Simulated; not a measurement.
**ClCuH3N: single points with varied inputs**

How do the results and run time of ClCuH3N respond when the settings are drawn wide?

Program: an electronic-structure code, Gaussian basis. Level of theory: the settings change from run to run. These are calculated values, not measurements.

## (1) The geometry

The structure was relaxed beforehand with PBE0-D4 in a triple-zeta def2 set.

SMILES `[NH3+][Cu-][Cl]`, 6 atoms, charge 0, spin multiplicity 1.

Atoms are counted from 1 here; the program's logs count them from 0.

Bond lengths: N1–Cu2 1.938 Å, N1–H4 1.015 Å, N1–H5 1.015 Å, N1–H6 1.015 Å, Cu2–Cl3 2.081 Å. Angles: Cu2–N1–H4 111.4°, Cu2–N1–H5 111.5°, Cu2–N1–H6 111.5°, H4–N1–H5 107.4°, H4–N1–H6 107.4°, H5–N1–H6 107.4°, N1–Cu2–Cl3 180.0°.

## (2) r2SCAN0/def2-mTZVP

Options: density fitting with def2-universal-jkfit.

File in.yaml:

```yaml
crystal:
  periodic: [false, false, false]
  atoms:
    - {symbol: N, position_ang: [-0.765597, -0.020188, 0.226605]}
    - {symbol: Cu, position_ang: [1.089339, 0.003573, -0.335861]}
    - {symbol: Cl, position_ang: [3.080324, 0.027489, -0.939660]}
    - {symbol: H, position_ang: [-1.161377, -0.952509, 0.159009]}
    - {symbol: H, position_ang: [-1.335360, 0.594284, -0.346305]}
    - {symbol: H, position_ang: [-0.865329, 0.283353, 1.190112]}
basis:
  gaussian: {orbitals: def2-mTZVP, fitting: {mean_field: def2-universal-jkfit}}
hamiltonian: {xc: {name: r2SCAN0}}
output: {forces: true}
```

On the command line:

```sh
$ dft run in.yaml --threads 4 --pin off --events-out ev --progress --plain --max-ram 10444MiB
```

What it wrote:

```text
Functional definition: r2SCAN0
  name "r2SCAN0"
  cite "Bursch, Neugebauer, Ehlert & Grimme, J. Chem. Phys. 156, 134105 (2022) doi:10.1063/5.0086040"
  cite "Furness, Kaplan, Ning, Perdew & Sun, J. Phys. Chem. Lett. 11, 8208 (2020) doi:10.1021/acs.jpclett.0c02405"
  cite "Furness, Kaplan, Ning, Perdew & Sun, J. Phys. Chem. Lett. 11, 9248 (2020) doi:10.1021/acs.jpclett.0c03077"
  parent r2scan
  parameter a = 0.25
  parameter k0 = 0.174
  parameter k1 = 0.065
  parameter a1 = 4.9479
  exchange = (1 - a)*r2scan_x(k0 = k0, k1 = k1, a1 = a1) + a*exact_x
  correlation = r2scan_c
523 factors; integrals over basis functions are off by at most 4.0e-1 eV
mean field evaluation 1: about -58695.1611 eV, gradient 7.4e1 eV
mean field evaluation 2: about -58644.7087 eV, gradient 2.6e2 eV
mean field evaluation 4: about -58702.0012 eV, gradient 7.0e0 eV
mean field evaluation 8: about -58702.0520 eV, gradient 1.1e-1 eV
mean field -58702.05198700 eV, -2157.2606208422 hartree, gradient 7.8e-5 eV, S^2 0.000000; 0 other end points of the search recorded, 0 dependent functions left out
the calculation of the forces begins
reference -58702.05199881 eV, -2157.2606212765 hartree; 28, 28 occupied and 55, 55 virtual orbitals, 523 factors
Total energy: -58702.05199881 eV, -2157.2606212765 hartree
Atom 0 at    -0.765597    -0.020188     0.226605 Å, force     0.077478     0.000846    -0.023521 eV/Å
Atom 1 at     1.089339     0.003573    -0.335861 Å, force    -0.234423    -0.003345     0.071045 eV/Å
Atom 2 at     3.080324     0.027489    -0.939660 Å, force     0.152361     0.002268    -0.046181 eV/Å
Atom 3 at    -1.161377    -0.952509     0.159009 Å, force     0.007074     0.138673     0.025888 eV/Å
Atom 4 at    -1.335360     0.594284    -0.346305 Å, force     0.033942    -0.092450     0.101083 eV/Å
Atom 5 at    -0.865329     0.283353     1.190112 Å, force    -0.036433    -0.045992    -0.128314 eV/Å
Dipole moment:    -1.857649    -0.023148     0.563325 e Å
```

Wall time 1.4 s (4 threads of Arm Neoverse V2, shared host).

Largest force 0.245 eV/Å, dipole 9.32 D.

## (3) SPW92/def2-SVP

Options: relativity set to scalar.

in.yaml, as its differences from that of step 2:

```diff
@@ -10,4 +10,4 @@
 basis:
-  gaussian: {orbitals: def2-mTZVP, fitting: {mean_field: def2-universal-jkfit}}
-hamiltonian: {xc: {name: r2SCAN0}}
+  gaussian: {orbitals: def2-SVP}
+hamiltonian: {xc: {name: SPW92}, pseudopotentials: {relativity: scalar}}
 output: {forces: true}
```

The command is unchanged.

What it wrote:

```text
Functional definition: SPW92
  name "SPW92"
  cite "Dirac, Proc. Camb. Phil. Soc. 26, 376 (1930) doi:10.1017/S0305004100016108"
  cite "Slater, Phys. Rev. 81, 385 (1951) doi:10.1103/PhysRev.81.385"
  cite "Perdew & Wang, Phys. Rev. B 45, 13244 (1992) doi:10.1103/PhysRevB.45.13244"
  exchange = slater_x
  correlation = pw_c
925 factors; their error is unknown
mean field evaluation 1: about -58903.9495 eV, gradient 6.3e1 eV
mean field evaluation 2: about -58789.2101 eV, gradient 2.6e2 eV
mean field evaluation 4: about -58911.2358 eV, gradient 8.4e0 eV
mean field evaluation 8: about -58911.3410 eV, gradient 1.7e-1 eV
mean field evaluation 16: about -58911.2924 eV, gradient 4.2e-5 eV
mean field -58911.29236256 eV, -2164.9500628160 hartree, gradient 4.2e-5 eV, S^2 0.000000; 0 other end points of the search recorded, 0 dependent functions left out
the calculation of the forces begins
reference -58911.29241645 eV, -2164.9500647965 hartree; 28, 28 occupied and 50, 50 virtual orbitals, 925 factors
Total energy: -58911.29241645 eV, -2164.9500647965 hartree
Relativity: scalar
Atom 0 at    -0.765597    -0.020188     0.226605 Å, force     1.549145     0.020205    -0.469757 eV/Å
Atom 1 at     1.089339     0.003573    -0.335861 Å, force    -0.136793    -0.002969     0.041399 eV/Å
Atom 2 at     3.080324     0.027489    -0.939660 Å, force    -0.740135    -0.008388     0.224486 eV/Å
Atom 3 at    -1.161377    -0.952509     0.159009 Å, force    -0.256292    -0.726263    -0.068574 eV/Å
Atom 4 at    -1.335360     0.594284    -0.346305 Å, force    -0.391180     0.479957    -0.462972 eV/Å
Atom 5 at    -0.865329     0.283353     1.190112 Å, force    -0.024745     0.237458     0.735418 eV/Å
Dipole moment:    -1.696311    -0.021256     0.514393 e Å
```

It took 0.45 s on 4 threads of Arm Neoverse V2, shared host.

Largest force 1.619 eV/Å, dipole 8.51 D.

## (4) SPW92/x2c-TZVPPall

Set apart from the defaults: the search for lower states set to full.

in.yaml, as its differences from that of step 3:

```diff
@@ -10,4 +10,5 @@
 basis:
-  gaussian: {orbitals: def2-SVP}
-hamiltonian: {xc: {name: SPW92}, pseudopotentials: {relativity: scalar}}
+  gaussian: {orbitals: x2c-TZVPPall}
+hamiltonian: {xc: {name: SPW92}}
+scf: {lower_state_search: full}
 output: {forces: true}
```

The command is unchanged.

What it wrote:

```text
Functional definition: SPW92
  name "SPW92"
  cite "Dirac, Proc. Camb. Phil. Soc. 26, 376 (1930) doi:10.1017/S0305004100016108"
  cite "Slater, Phys. Rev. 81, 385 (1951) doi:10.1103/PhysRev.81.385"
  cite "Perdew & Wang, Phys. Rev. B 45, 13244 (1992) doi:10.1103/PhysRevB.45.13244"
  exchange = slater_x
  correlation = pw_c
1125 factors; their error is unknown
mean field evaluation 1: about -58994.0401 eV, gradient 7.4e1 eV
mean field evaluation 2: about -58904.0260 eV, gradient 3.2e2 eV
mean field evaluation 4: about -59002.6905 eV, gradient 2.2e1 eV
mean field evaluation 8: about -59003.0526 eV, gradient 2.9e-1 eV
mean field evaluation 16: about -59003.0160 eV, gradient 1.6e-4 eV
mean field evaluation 32: about -58921.9613 eV, gradient 1.1e2 eV
mean field evaluation 64: about -59003.0160 eV, gradient 9.3e-5 eV
mean field -59003.01600364 eV, -2168.3208444530 hartree, gradient 2.0e-5 eV, S^2 0.000000; 2 other end points of the search recorded, 0 dependent functions left out
the calculation of the forces begins
reference -59003.01604474 eV, -2168.3208459634 hartree; 28, 28 occupied and 151, 151 virtual orbitals, 1125 factors
Total energy: -59003.01604474 eV, -2168.3208459634 hartree
Relativity: scalar
Atom 0 at    -0.765597    -0.020188     0.226605 Å, force     1.180870     0.015300    -0.358091 eV/Å
Atom 1 at     1.089339     0.003573    -0.335861 Å, force     0.014727    -0.001173    -0.004552 eV/Å
Atom 2 at     3.080324     0.027489    -0.939660 Å, force    -0.936007    -0.010752     0.283887 eV/Å
Atom 3 at    -1.161377    -0.952509     0.159009 Å, force    -0.107422    -0.466102    -0.061470 eV/Å
Atom 4 at    -1.335360     0.594284    -0.346305 Å, force    -0.193831     0.309299    -0.315073 eV/Å
Atom 5 at    -0.865329     0.283353     1.190112 Å, force     0.041662     0.153428     0.455300 eV/Å
Dipole moment:    -1.665139    -0.020885     0.504940 e Å
```

Run time: 2.4 s. Hardware: 4 threads of Arm Neoverse V2, shared host; peak memory 0.4 GiB.

Largest force 1.234 eV/Å, dipole 8.36 D.

## (5) LC-wPBE/cc-pVTZ-DK

This run has relativity set to scalar.

in.yaml, as its differences from that of step 4:

```diff
@@ -10,5 +10,4 @@
 basis:
-  gaussian: {orbitals: x2c-TZVPPall}
-hamiltonian: {xc: {name: SPW92}}
-scf: {lower_state_search: full}
+  gaussian: {orbitals: cc-pVTZ-DK}
+hamiltonian: {xc: {name: LC-wPBE}, pseudopotentials: {relativity: scalar}}
 output: {forces: true}
```

Launched as before.

What it wrote:

```text
Functional definition: LC-wPBE
  name "LC-wPBE"
  cite "Vydrov & Scuseria, J. Chem. Phys. 125, 234109 (2006) doi:10.1063/1.2409292"
  cite "Heyd & Scuseria, J. Chem. Phys. 120, 7274 (2004) doi:10.1063/1.1668634"
  cite "Ernzerhof & Perdew, J. Chem. Phys. 109, 3313 (1998) doi:10.1063/1.476928"
  cite "Perdew, Burke & Ernzerhof, Phys. Rev. Lett. 77, 3865 (1996) doi:10.1103/PhysRevLett.77.3865"
  parent pbe
  parameter omega = 0.4/bohr
  exchange = pbe_x_sr(omega) + exact_x_lr(omega)
  correlation = pbe_c
1168 factors; their error is unknown
242 factors; integrals over basis functions are off by at most 9.3e-5 eV
mean field evaluation 1: about -59121.0265 eV, gradient 6.5e1 eV
mean field evaluation 2: about -59103.3844 eV, gradient 1.8e2 eV
mean field evaluation 4: about -59125.9757 eV, gradient 5.6e0 eV
mean field evaluation 8: about -59126.0117 eV, gradient 1.1e-1 eV
mean field evaluation 16: about -59125.9903 eV, gradient 1.1e-4 eV
mean field -59125.99027642 eV, -2172.8400656227 hartree, gradient 6.0e-5 eV, S^2 0.000000; 0 other end points of the search recorded, 0 dependent functions left out
the calculation of the forces begins
reference -59125.99027643 eV, -2172.8400656230 hartree; 28, 28 occupied and 146, 146 virtual orbitals, 1168 factors
Total energy: -59125.99027643 eV, -2172.8400656230 hartree
Relativity: scalar
Atom 0 at    -0.765597    -0.020188     0.226605 Å, force     0.218310     0.002630    -0.066228 eV/Å
Atom 1 at     1.089339     0.003573    -0.335861 Å, force     0.075376     0.000162    -0.022916 eV/Å
Atom 2 at     3.080324     0.027489    -0.939660 Å, force    -0.408999    -0.004458     0.124061 eV/Å
Atom 3 at    -1.161377    -0.952509     0.159009 Å, force     0.040051     0.050418    -0.002058 eV/Å
Atom 4 at    -1.335360     0.594284    -0.346305 Å, force     0.050346    -0.032736     0.024791 eV/Å
Atom 5 at    -0.865329     0.283353     1.190112 Å, force     0.024917    -0.016016    -0.057650 eV/Å
Dipole moment:    -1.811707    -0.022610     0.549391 e Å
```

Wall time 2 s (4 threads of Arm Neoverse V2, shared host); peak memory 0.28 GiB.

Largest force 0.427 eV/Å, dipole 9.09 D.

## (6) PBE/6-31G

This run has finite nuclei, D3(BJ) dispersion, relativity set to scalar.

in.yaml, as its differences from that of step 5:

```diff
@@ -10,4 +10,3 @@
 basis:
-  gaussian: {orbitals: cc-pVTZ-DK}
-hamiltonian: {xc: {name: LC-wPBE}, pseudopotentials: {relativity: scalar}}
-output: {forces: true}
+  gaussian: {orbitals: 6-31G, nuclear_model: gaussian}
+hamiltonian: {xc: {name: PBE}, dispersion: d3bj, pseudopotentials: {relativity: scalar}}
```

Launched as before.

What it wrote:

```text
Functional definition: PBE
  name "PBE"
  cite "Perdew, Burke & Ernzerhof, Phys. Rev. Lett. 77, 3865 (1996) doi:10.1103/PhysRevLett.77.3865"
  parent pbe
  parameter kappa = 0.804
  parameter beta = 0.06672455060314922
  exchange = pbe_x(kappa = kappa, mu = beta*pi^2/3)
  correlation = pbe_c(beta = beta)
655 factors; integrals over basis functions are off by at most 2.6e-4 eV
mean field evaluation 1: about -59022.1567 eV, gradient 6.5e1 eV
mean field evaluation 2: about -58318.0711 eV, gradient 5.2e2 eV
mean field evaluation 4: about -59027.5285 eV, gradient 4.2e1 eV
mean field evaluation 8: about -59029.7169 eV, gradient 4.5e-1 eV
mean field evaluation 16: about -59029.7073 eV, gradient 6.6e-6 eV
mean field -59029.70727375 eV, -2169.3017305375 hartree, gradient 8.2e-6 eV, S^2 0.000000; 0 other end points of the search recorded, 0 dependent functions left out
reference -59029.70731661 eV, -2169.3017321127 hartree; 28, 28 occupied and 29, 29 virtual orbitals, 655 factors
Total energy: -59029.80393459 eV, -2169.3052827581 hartree
Relativity: scalar
```

Run time: 0.55 s. Hardware: 4 threads of Arm Neoverse V2, shared host.

(Continued in part 2 of 2.)
